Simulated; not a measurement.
**ClGe2H5S: a spread of methods and bases**

How do the results and run time of ClGe2H5S respond when the settings are drawn wide?

Computed with an electronic-structure code, Gaussian basis. Level: the settings change from run to run.

## Step 1: The molecule

An earlier PBE0-D4 in a triple-zeta def2 set relaxation fixed the geometry.

SMILES `[Cl][GeH2][S][GeH3]`, 9 atoms, charge 0, spin multiplicity 1.

Atoms are counted from 1 here; the program's logs count them from 0.

Bond lengths: Cl1–Ge2 2.161 Å, Ge2–S3 2.199 Å, Ge2–H5 1.534 Å, Ge2–H6 1.531 Å, S3–Ge4 2.234 Å, Ge4–H7 1.536 Å, Ge4–H8 1.532 Å, Ge4–H9 1.533 Å. Angles: Cl1–Ge2–S3 110.1°, Cl1–Ge2–H5 105.3°, Cl1–Ge2–H6 107.7°, S3–Ge2–H5 111.5°, S3–Ge2–H6 107.9°, H5–Ge2–H6 114.1°, Ge2–S3–Ge4 98.5°, S3–Ge4–H7 108.7°, S3–Ge4–H8 109.8°, S3–Ge4–H9 105.3°, H7–Ge4–H8 110.7°, H7–Ge4–H9 111.2°, H8–Ge4–H9 111.0°.

## Step 2: PBE0/cc-pVTZ

This run has high accuracy, the search for lower states set to off.

The input, in.yaml:

```yaml
crystal:
  periodic: [false, false, false]
  atoms:
    - {symbol: Cl, position_ang: [-0.116933, 0.518385, -2.508739]}
    - {symbol: Ge, position_ang: [0.733266, 1.341595, -0.700770]}
    - {symbol: S, position_ang: [-0.618967, 0.992818, 0.997844]}
    - {symbol: Ge, position_ang: [-0.699229, -1.237785, 0.901476]}
    - {symbol: H, position_ang: [2.070444, 0.613770, -0.514993]}
    - {symbol: H, position_ang: [0.866275, 2.854427, -0.894937]}
    - {symbol: H, position_ang: [0.690502, -1.763693, 0.511234]}
    - {symbol: H, position_ang: [-1.751321, -1.676041, -0.122919]}
    - {symbol: H, position_ang: [-1.085437, -1.689875, 2.314603]}
basis:
  gaussian: {orbitals: cc-pVTZ}
hamiltonian: {xc: {name: PBE0}}
accuracy: high
scf: {lower_state_search: off}
```

On the command line:

```bash
$ dft run in.yaml --threads 4 --pin off --events-out ev --progress --plain --max-ram 10444MiB
```

The program printed:

```text
Functional definition: PBE0
  name "PBE0"
  cite "Adamo & Barone, J. Chem. Phys. 110, 6158 (1999) doi:10.1063/1.478522"
  cite "Perdew, Burke & Ernzerhof, Phys. Rev. Lett. 77, 3865 (1996) doi:10.1103/PhysRevLett.77.3865"
  parent pbe
  parameter a = 0.25
  parameter kappa = 0.804
  parameter beta = 0.06672455060314922
  exchange = (1 - a)*pbe_x(kappa = kappa, mu = beta*pi^2/3) + a*exact_x
  correlation = pbe_c(beta = beta)
these checks for a lower state are left out or cut short: stability, starts, cluster_reference, orbital_swaps, neighbouring_geometries, increment
3757 factors; integrals over basis functions are off by at most 4.2e-9 eV
mean field evaluation 1: about -136458.2411 eV, gradient 2.4e1 eV
mean field evaluation 2: about -136458.3183 eV, gradient 2.4e1 eV
mean field evaluation 4: about -136459.1631 eV, gradient 1.2e0 eV
mean field evaluation 8: about -136459.2800 eV, gradient 1.5e-1 eV
mean field evaluation 16: about -136459.2800 eV, gradient 2.6e-5 eV
mean field -136459.28003649 eV, -5014.7860459189 hartree, gradient 2.4e-8 eV, S^2 0.000000; 0 other end points of the search recorded, 0 dependent functions left out
reference -136459.28003963 eV, -5014.7860460342 hartree; 51, 51 occupied and 173, 173 virtual orbitals, 3757 factors
Total energy: -136459.28003963 eV, -5014.7860460342 hartree
Checks for a lower state left out: stability, starts, cluster_reference, orbital_swaps, neighbouring_geometries, increment
```

It took 4.2 s on 4 threads of AMD EPYC 9R45, shared host; peak memory 1.4 GiB.

## Step 3: wB97/cc-pVDZ

Options: unrestricted orbitals, atoms shaken by 0.03 Å, the search for lower states set to off.

The input, in.yaml:

```yaml
crystal:
  periodic: [false, false, false]
  atoms:
    - {symbol: Cl, position_ang: [-0.102592, 0.527513, -2.493280]}
    - {symbol: Ge, position_ang: [0.719814, 1.328603, -0.664891]}
    - {symbol: S, position_ang: [-0.613570, 0.954393, 1.006623]}
    - {symbol: Ge, position_ang: [-0.709477, -1.252381, 0.895834]}
    - {symbol: H, position_ang: [2.086606, 0.635535, -0.548101]}
    - {symbol: H, position_ang: [0.907984, 2.839535, -0.921686]}
    - {symbol: H, position_ang: [0.669060, -1.811514, 0.496720]}
    - {symbol: H, position_ang: [-1.742064, -1.627323, -0.114641]}
    - {symbol: H, position_ang: [-1.119149, -1.630806, 2.331717]}
basis:
  gaussian: {orbitals: cc-pVDZ}
magnetization: {spin_polarized: true, initial_magnetization: 0}
hamiltonian: {xc: {name: wB97}}
scf: {lower_state_search: off}
output: {forces: true}
```

Same command.

The program printed:

```text
Functional definition: wB97
  name "wB97"
  cite "Chai & Head-Gordon, J. Chem. Phys. 128, 084106 (2008) doi:10.1063/1.2834918"
  cite "Becke, J. Chem. Phys. 107, 8554 (1997) doi:10.1063/1.475007"
  parameter omega = 0.4/bohr
  parameter cx1 = 1.13116
  parameter cx2 = -2.74915
  parameter cx3 = 12.0900
  parameter cx4 = -5.71642
  parameter css1 = -2.55352
  parameter css2 = 11.8926
  parameter css3 = -26.9452
  parameter css4 = 17.0927
  parameter cos1 = 3.99051
  parameter cos2 = -17.0066
  parameter cos3 = 1.07292
  parameter cos4 = 8.88211
  # The coefficients of nought are those of the uniform gas.
  exchange = spin_sum(e_x_unif_sr(omega)*poly(b97_u_x, 1, cx1, cx2, cx3, cx4)) + exact_x_lr(omega)
  correlation = spin_sum(e_c_pw_same_spin*poly(b97_u_same, 1, css1, css2, css3, css4))
      + integral(e_c_pw_opposite_spin*poly(b97_u_opposite, 1, cos1, cos2, cos3, cos4))
these checks for a lower state are left out or cut short: stability, starts, cluster_reference, orbital_swaps, neighbouring_geometries, increment
1555 factors; their error is unknown
414 factors; integrals over basis functions are off by at most 1.4e-5 eV
mean field evaluation 1: about -136483.3123 eV, gradient 1.4e1 eV
mean field evaluation 2: about -136484.2121 eV, gradient 9.1e0 eV
mean field evaluation 4: about -136484.6372 eV, gradient 2.8e-1 eV
mean field evaluation 8: about -136484.6001 eV, gradient 1.6e-2 eV
mean field evaluation 16: about -136484.6001 eV, gradient 9.8e-6 eV
mean field -136484.60008772 eV, -5015.7165406391 hartree, gradient 9.8e-6 eV, S^2 0.000000; 0 other end points of the search recorded, 0 dependent functions left out
the calculation of the forces begins
reference -136484.60007748 eV, -5015.7165402627 hartree; 51, 51 occupied and 64, 64 virtual orbitals, 1555 factors
Total energy: -136484.60007748 eV, -5015.7165402627 hartree
Atom 0 at    -0.102592     0.527513    -2.493280 Å, force    -0.158605    -0.130501    -0.111568 eV/Å
Atom 1 at     0.719814     1.328603    -0.664891 Å, force     0.634325     0.482503    -0.441015 eV/Å
Atom 2 at    -0.613570     0.954393     1.006623 Å, force    -0.029200     0.365166     0.168003 eV/Å
Atom 3 at    -0.709477    -1.252381     0.895834 Å, force     0.390877    -0.126262     0.607032 eV/Å
Atom 4 at     2.086606     0.635535    -0.548101 Å, force    -0.139515    -0.056183     0.149899 eV/Å
Atom 5 at     0.907984     2.839535    -0.921686 Å, force    -0.178222    -0.226803     0.191887 eV/Å
Atom 6 at     0.669060    -1.811514     0.496720 Å, force    -0.093093     0.057824     0.094376 eV/Å
Atom 7 at    -1.742064    -1.627323    -0.114641 Å, force    -0.503756    -0.254344    -0.448220 eV/Å
Atom 8 at    -1.119149    -1.630806     2.331717 Å, force     0.077190    -0.111400    -0.210394 eV/Å
Dipole moment:     0.195236    -0.171411     0.275701 e Å
Checks for a lower state left out: stability, starts, cluster_reference, orbital_swaps, neighbouring_geometries, increment
```

Wall time 1.8 s (4 threads of AMD EPYC 9R45, shared host).

Largest force 0.911 eV/Å, dipole 1.82 D, ⟨S²⟩ 0.000.

## Step 4: PBEsol/aug-cc-pVDZ

Options: multiplicity 3, restricted open-shell orbitals.

The input, in.yaml:

```yaml
crystal:
  periodic: [false, false, false]
  atoms:
    - {symbol: Cl, position_ang: [-0.116933, 0.518385, -2.508739]}
    - {symbol: Ge, position_ang: [0.733266, 1.341595, -0.700770]}
    - {symbol: S, position_ang: [-0.618967, 0.992818, 0.997844]}
    - {symbol: Ge, position_ang: [-0.699229, -1.237785, 0.901476]}
    - {symbol: H, position_ang: [2.070444, 0.613770, -0.514993]}
    - {symbol: H, position_ang: [0.866275, 2.854427, -0.894937]}
    - {symbol: H, position_ang: [0.690502, -1.763693, 0.511234]}
    - {symbol: H, position_ang: [-1.751321, -1.676041, -0.122919]}
    - {symbol: H, position_ang: [-1.085437, -1.689875, 2.314603]}
basis:
  gaussian: {orbitals: aug-cc-pVDZ}
magnetization: {spin_polarized: false, initial_magnetization: 2}
hamiltonian: {xc: {name: PBEsol}}
output: {forces: true}
```

The command is unchanged.

The program printed:

```text
Functional definition: PBEsol
  name "PBEsol"
  cite "Perdew et al., Phys. Rev. Lett. 100, 136406 (2008) doi:10.1103/PhysRevLett.100.136406"
  cite "Perdew, Burke & Ernzerhof, Phys. Rev. Lett. 77, 3865 (1996) doi:10.1103/PhysRevLett.77.3865"
  parent pbesol
  exchange = pbesol_x
  correlation = pbesol_c
1877 factors; their error is unknown
mean field evaluation 1: about -136324.7473 eV, gradient 2.1e1 eV
mean field evaluation 2: about -136318.7725 eV, gradient 3.4e1 eV
mean field evaluation 4: about -136323.2600 eV, gradient 2.3e1 eV
mean field evaluation 8: about -136326.6882 eV, gradient 5.0e-1 eV
mean field evaluation 16: about -136326.6462 eV, gradient 3.1e-4 eV
mean field evaluation 32: about -136322.2577 eV, gradient 2.3e1 eV
mean field evaluation 64: about -136326.6592 eV, gradient 3.0e-5 eV
mean field evaluation 96: about -136326.6577 eV, gradient 9.3e-2 eV
mean field evaluation 128: about -136323.5542 eV, gradient 2.1e1 eV
mean field evaluation 160: about -136326.6879 eV, gradient 8.8e-1 eV
mean field evaluation 192: about -136326.5008 eV, gradient 3.8e0 eV
mean field evaluation 224: about -136324.6107 eV, gradient 2.4e0 eV
mean field -136326.65916729 eV, -5009.9123188695 hartree, gradient 2.8e-6 eV, S^2 2.000000; 18 other end points of the search recorded, 0 dependent functions left out
the calculation of the forces begins
reference -136326.65925166 eV, -5009.9123219700 hartree; 52, 50 occupied and 119, 121 virtual orbitals, 1877 factors
Total energy: -136326.65925166 eV, -5009.9123219700 hartree
Atom 0 at    -0.116933     0.518385    -2.508739 Å, force    -0.885405    -0.902174    -1.786348 eV/Å
Atom 1 at     0.733266     1.341595    -0.700770 Å, force     1.133687     0.758949    -0.337073 eV/Å
Atom 2 at    -0.618967     0.992818     0.997844 Å, force    -0.679635     2.135505     1.746169 eV/Å
Atom 3 at    -0.699229    -1.237785     0.901476 Å, force     0.013057    -1.747843    -0.136285 eV/Å
Atom 4 at     2.070444     0.613770    -0.514993 Å, force     0.644905    -0.075208     0.493190 eV/Å
Atom 5 at     0.866275     2.854427    -0.894937 Å, force    -0.002852     0.355224     0.214148 eV/Å
Atom 6 at     0.690502    -1.763693     0.511234 Å, force     0.232132    -0.192384    -0.192592 eV/Å
Atom 7 at    -1.751321    -1.676041    -0.122919 Å, force    -0.305372    -0.260626    -0.281582 eV/Å
Atom 8 at    -1.085437    -1.689875     2.314603 Å, force    -0.150516    -0.071444     0.280374 eV/Å
Dipole moment:    -0.012455     0.007944     0.376508 e Å
```

It took 15 s on 4 threads of AMD EPYC 9R45, shared host; peak memory 0.79 GiB.

Largest force 2.841 eV/Å, dipole 1.81 D.

## Step 5: B3LYP/cc-pVTZ

This run has multiplicity 3, coordinates scaled by 1.25, D4 dispersion, relativity set to scalar.

The input, in.yaml:

```yaml
crystal:
  periodic: [false, false, false]
  atoms:
    - {symbol: Cl, position_ang: [-0.146166, 0.647981, -3.135924]}
    - {symbol: Ge, position_ang: [0.916582, 1.676993, -0.875962]}
    - {symbol: S, position_ang: [-0.773709, 1.241023, 1.247304]}
    - {symbol: Ge, position_ang: [-0.874036, -1.547231, 1.126845]}
    - {symbol: H, position_ang: [2.588055, 0.767212, -0.643741]}
    - {symbol: H, position_ang: [1.082844, 3.568034, -1.118671]}
    - {symbol: H, position_ang: [0.863127, -2.204616, 0.639043]}
    - {symbol: H, position_ang: [-2.189151, -2.095051, -0.153648]}
    - {symbol: H, position_ang: [-1.356796, -2.112343, 2.893254]}
basis:
  gaussian: {orbitals: cc-pVTZ}
magnetization: {spin_polarized: true, initial_magnetization: 2}
hamiltonian: {xc: {name: B3LYP}, dispersion: d4, pseudopotentials: {relativity: scalar}}
output: {forces: true}
```

Same command.

The program printed:

```text
Functional definition: B3LYP
  name "B3LYP"
  cite "Stephens, Devlin, Chabalowski & Frisch, J. Phys. Chem. 98, 11623 (1994) doi:10.1021/j100096a001"
  cite "Becke, Phys. Rev. A 38, 3098 (1988) doi:10.1103/PhysRevA.38.3098"
  cite "Lee, Yang & Parr, Phys. Rev. B 37, 785 (1988) doi:10.1103/PhysRevB.37.785"
  cite "Vosko, Wilk & Nusair, Can. J. Phys. 58, 1200 (1980) doi:10.1139/p80-159"
  parameter a0 = 0.2
  parameter ax = 0.72
  parameter ac = 0.81
  exchange = (1 - a0 - ax)*slater_x + ax*b88_x + a0*exact_x
  correlation = (1 - ac)*vwn_rpa_c + ac*lyp_c
1700 factors; their error is unknown
mean field evaluation 1: about -137466.3173 eV, gradient 2.1e1 eV
mean field evaluation 2: about -137382.6508 eV, gradient 8.4e1 eV
mean field evaluation 4: about -137468.4183 eV, gradient 5.2e0 eV
mean field evaluation 8: about -137468.7214 eV, gradient 2.1e-1 eV
mean field evaluation 16: about -137469.1303 eV, gradient 1.1e-2 eV
mean field evaluation 32: about -137469.1303 eV, gradient 3.5e-5 eV
mean field evaluation 64: about -137467.5343 eV, gradient 4.6e0 eV
mean field -137469.13031606 eV, -5051.8973591919 hartree, gradient 1.4e-5 eV, S^2 2.026022; 10 other end points of the search recorded, 0 dependent functions left out
the calculation of the forces begins
reference -137469.13064812 eV, -5051.8973713949 hartree; 52, 50 occupied and 172, 174 virtual orbitals, 1700 factors
Total energy: -137469.60259872 eV, -5051.9147152598 hartree
Relativity: scalar
Atom 0 at    -0.146166     0.647981    -3.135924 Å, force     0.660778     0.609886     1.485554 eV/Å
Atom 1 at     0.916582     1.676993    -0.875962 Å, force     0.778467     0.192777    -1.452601 eV/Å
Atom 2 at    -0.773709     1.241023     1.247304 Å, force     0.039340    -2.019022    -0.187842 eV/Å
Atom 3 at    -0.874036    -1.547231     1.126845 Å, force    -0.033738    -0.909578    -0.004080 eV/Å
Atom 4 at     2.588055     0.767212    -0.643741 Å, force    -1.577068     0.989781    -0.156649 eV/Å
Atom 5 at     1.082844     3.568034    -1.118671 Å, force    -0.005140    -1.855948     0.260671 eV/Å
Atom 6 at     0.863127    -2.204616     0.639043 Å, force    -2.509882     1.110830     0.719457 eV/Å
Atom 7 at    -2.189151    -2.095051    -0.153648 Å, force     1.933772     0.987088     1.872517 eV/Å
Atom 8 at    -1.356796    -2.112343     2.893254 Å, force     0.713471     0.894187    -2.537026 eV/Å
Dipole moment:    -0.177519    -0.520081     1.250654 e Å
```

Run time: 12 s. Hardware: 4 threads of AMD EPYC 9R45, shared host; peak memory 1.5 GiB.

Largest force 2.867 eV/Å, dipole 6.56 D, ⟨S²⟩ 2.026.

## Step 6: PBE0-DH/def2-SVP

This run has atoms shaken by 0.15 Å, the search for lower states set to full.

The input, in.yaml:

```yaml
crystal:
  periodic: [false, false, false]
  atoms:
    - {symbol: Cl, position_ang: [-0.157297, 0.413290, -2.579118]}
    - {symbol: Ge, position_ang: [0.794282, 1.480585, -0.857452]}
    - {symbol: S, position_ang: [-0.776482, 0.685996, 1.000197]}
    - {symbol: Ge, position_ang: [-0.832141, -1.315488, 1.006952]}
    - {symbol: H, position_ang: [2.145913, 0.796828, -0.376508]}
    - {symbol: H, position_ang: [0.809488, 2.891109, -0.899852]}
    - {symbol: H, position_ang: [0.789759, -2.090389, 0.418816]}
    - {symbol: H, position_ang: [-1.653071, -1.493566, -0.154396]}
    - {symbol: H, position_ang: [-1.199541, -1.698764, 2.281971]}
basis:
  gaussian: {orbitals: def2-SVP}
hamiltonian: {xc: {name: PBE0-DH}}
scf: {lower_state_search: full}
output: {forces: true}
```

The command is unchanged.

The program printed:

```text
Functional definition: PBE0-DH
  name "PBE0-DH"
  cite "Brémond & Adamo, J. Chem. Phys. 135, 024106 (2011) doi:10.1063/1.3604569"
  cite "Perdew, Burke & Ernzerhof, Phys. Rev. Lett. 77, 3865 (1996) doi:10.1103/PhysRevLett.77.3865"
  parameter a = 1/2
  parameter c = 1/8
  exchange = (1 - a)*pbe_x + a*exact_x
  correlation = (1 - c)*pbe_c + c*(mp2_os + mp2_ss)
1211 factors; integrals over basis functions are off by at most 1.3e-3 eV
mean field evaluation 1: about -136420.2740 eV, gradient 2.2e1 eV
mean field evaluation 2: about -136420.3792 eV, gradient 2.2e1 eV
mean field evaluation 4: about -136421.6576 eV, gradient 1.8e0 eV
mean field evaluation 8: about -136421.6654 eV, gradient 1.4e-1 eV
mean field evaluation 16: about -136421.6655 eV, gradient 7.2e-5 eV
mean field -136421.66548913 eV, -5013.4037367994 hartree, gradient 5.8e-6 eV, S^2 0.000000; 0 other end points of the search recorded, 0 dependent functions left out
28 core orbitals not correlated: weight in the atoms' cores, before any rotation towards them, 1.000 or more for the frozen orbitals, at most 0.000 for the correlated occupied ones
reference -136421.66550860 eV, -5013.4037375149 hartree; 23, 23 occupied and 74, 74 virtual orbitals, 1211 factors
second order -24.55378359 eV of doubles, -0.00000000 eV of singles
the calculation of the forces begins
Total energy: -136424.73473155 eV, -5013.5165293778 hartree
Atom 0 at    -0.157297     0.413290    -2.579118 Å, force     0.897948     0.940187     0.904470 eV/Å
Atom 1 at     0.794282     1.480585    -0.857452 Å, force    -1.388884    -5.274889     1.757559 eV/Å
Atom 2 at    -0.776482     0.685996     1.000197 Å, force     1.869951     6.555838    -0.901644 eV/Å
Atom 3 at    -0.832141    -1.315488     1.006952 Å, force     4.606656    -3.728032    -3.679096 eV/Å
Atom 4 at     2.145913     0.796828    -0.376508 Å, force    -0.820804     0.425237    -0.680487 eV/Å
Atom 5 at     0.809488     2.891109    -0.899852 Å, force    -0.226512     2.584312    -0.307172 eV/Å
Atom 6 at     0.789759    -2.090389     0.418816 Å, force    -2.361982     1.087809     1.168513 eV/Å
Atom 7 at    -1.653071    -1.493566    -0.154396 Å, force    -1.546630    -1.279476    -1.437417 eV/Å
Atom 8 at    -1.199541    -1.698764     2.281971 Å, force    -1.029745    -1.310986     3.175275 eV/Å
Dipole moment:     0.339818     0.346429    -0.032253 e Å
```

It took 2.1 s on 4 threads of AMD EPYC 9R45, shared host.

Largest force 6.975 eV/Å, dipole 2.34 D.

## Step 7: BLYP/def2-mTZVP

Set apart from the defaults: unrestricted orbitals, atoms shaken by 0.08 Å.

The input, in.yaml:

```yaml
crystal:
  periodic: [false, false, false]
  atoms:
    - {symbol: Cl, position_ang: [-0.209373, 0.743980, -2.470872]}
    - {symbol: Ge, position_ang: [0.788671, 1.308238, -0.727898]}
    - {symbol: S, position_ang: [-0.744014, 0.950814, 0.938046]}
    - {symbol: Ge, position_ang: [-0.788700, -1.216669, 0.864683]}
    - {symbol: H, position_ang: [2.099163, 0.582880, -0.359268]}
    - {symbol: H, position_ang: [0.767300, 2.800771, -0.817633]}
    - {symbol: H, position_ang: [0.728053, -1.795893, 0.520916]}
    - {symbol: H, position_ang: [-1.747405, -1.573658, 0.018265]}
    - {symbol: H, position_ang: [-1.070413, -1.651922, 2.499994]}
basis:
  gaussian: {orbitals: def2-mTZVP}
magnetization: {spin_polarized: true, initial_magnetization: 0}
hamiltonian: {xc: {name: BLYP}}
output: {forces: true}
```

Same command.

The program printed:

```text
Functional definition: BLYP
  name "BLYP"
  cite "Becke, Phys. Rev. A 38, 3098 (1988) doi:10.1103/PhysRevA.38.3098"
  cite "Lee, Yang & Parr, Phys. Rev. B 37, 785 (1988) doi:10.1103/PhysRevB.37.785"
  parameter beta = 0.0042
  parameter a = 0.04918
  parameter b = 0.132
  parameter c = 0.2533
  parameter d = 0.349
  exchange = b88_x(beta = beta)
  correlation = lyp_c(a = a, b = b, c = c, d = d)
1361 factors; their error is unknown
mean field evaluation 1: about -136477.0659 eV, gradient 3.1e1 eV
mean field evaluation 2: about -136474.3315 eV, gradient 4.4e1 eV
mean field evaluation 4: about -136479.6476 eV, gradient 2.5e0 eV
mean field evaluation 8: about -136479.6825 eV, gradient 3.4e-2 eV
mean field evaluation 16: about -136479.6406 eV, gradient 5.2e-5 eV
mean field -136479.64059094 eV, -5015.5342824941 hartree, gradient 5.2e-5 eV, S^2 0.000000; 0 other end points of the search recorded, 0 dependent functions left out
the calculation of the forces begins
reference -136479.64098452 eV, -5015.5342969578 hartree; 51, 51 occupied and 80, 80 virtual orbitals, 1361 factors
Total energy: -136479.64098452 eV, -5015.5342969578 hartree
Atom 0 at    -0.209373     0.743980    -2.470872 Å, force    -0.619820    -0.886449    -2.070551 eV/Å
Atom 1 at     0.788671     1.308238    -0.727898 Å, force    -0.119173     0.259155     2.256678 eV/Å
Atom 2 at    -0.744014     0.950814     0.938046 Å, force     0.452011     1.508420     0.022094 eV/Å
Atom 3 at    -0.788700    -1.216669     0.864683 Å, force     4.990392    -0.471231     5.450599 eV/Å
Atom 4 at     2.099163     0.582880    -0.359268 Å, force     0.069889    -0.068459    -0.324735 eV/Å
Atom 5 at     0.767300     2.800771    -0.817633 Å, force     0.440962     0.920520    -0.000418 eV/Å
Atom 6 at     0.728053    -1.795893     0.520916 Å, force    -1.264812     0.363477     0.113054 eV/Å
Atom 7 at    -1.747405    -1.573658     0.018265 Å, force    -4.092150    -1.899211    -3.643054 eV/Å
Atom 8 at    -1.070413    -1.651922     2.499994 Å, force     0.142700     0.273778    -1.803667 eV/Å
Dipole moment:     0.280103    -0.085060    -0.065642 e Å
```

Wall time 0.9 s (4 threads of AMD EPYC 9R45, shared host).

Largest force 7.405 eV/Å, dipole 1.44 D, ⟨S²⟩ 0.000.

(Continued in part 2 of 2.)
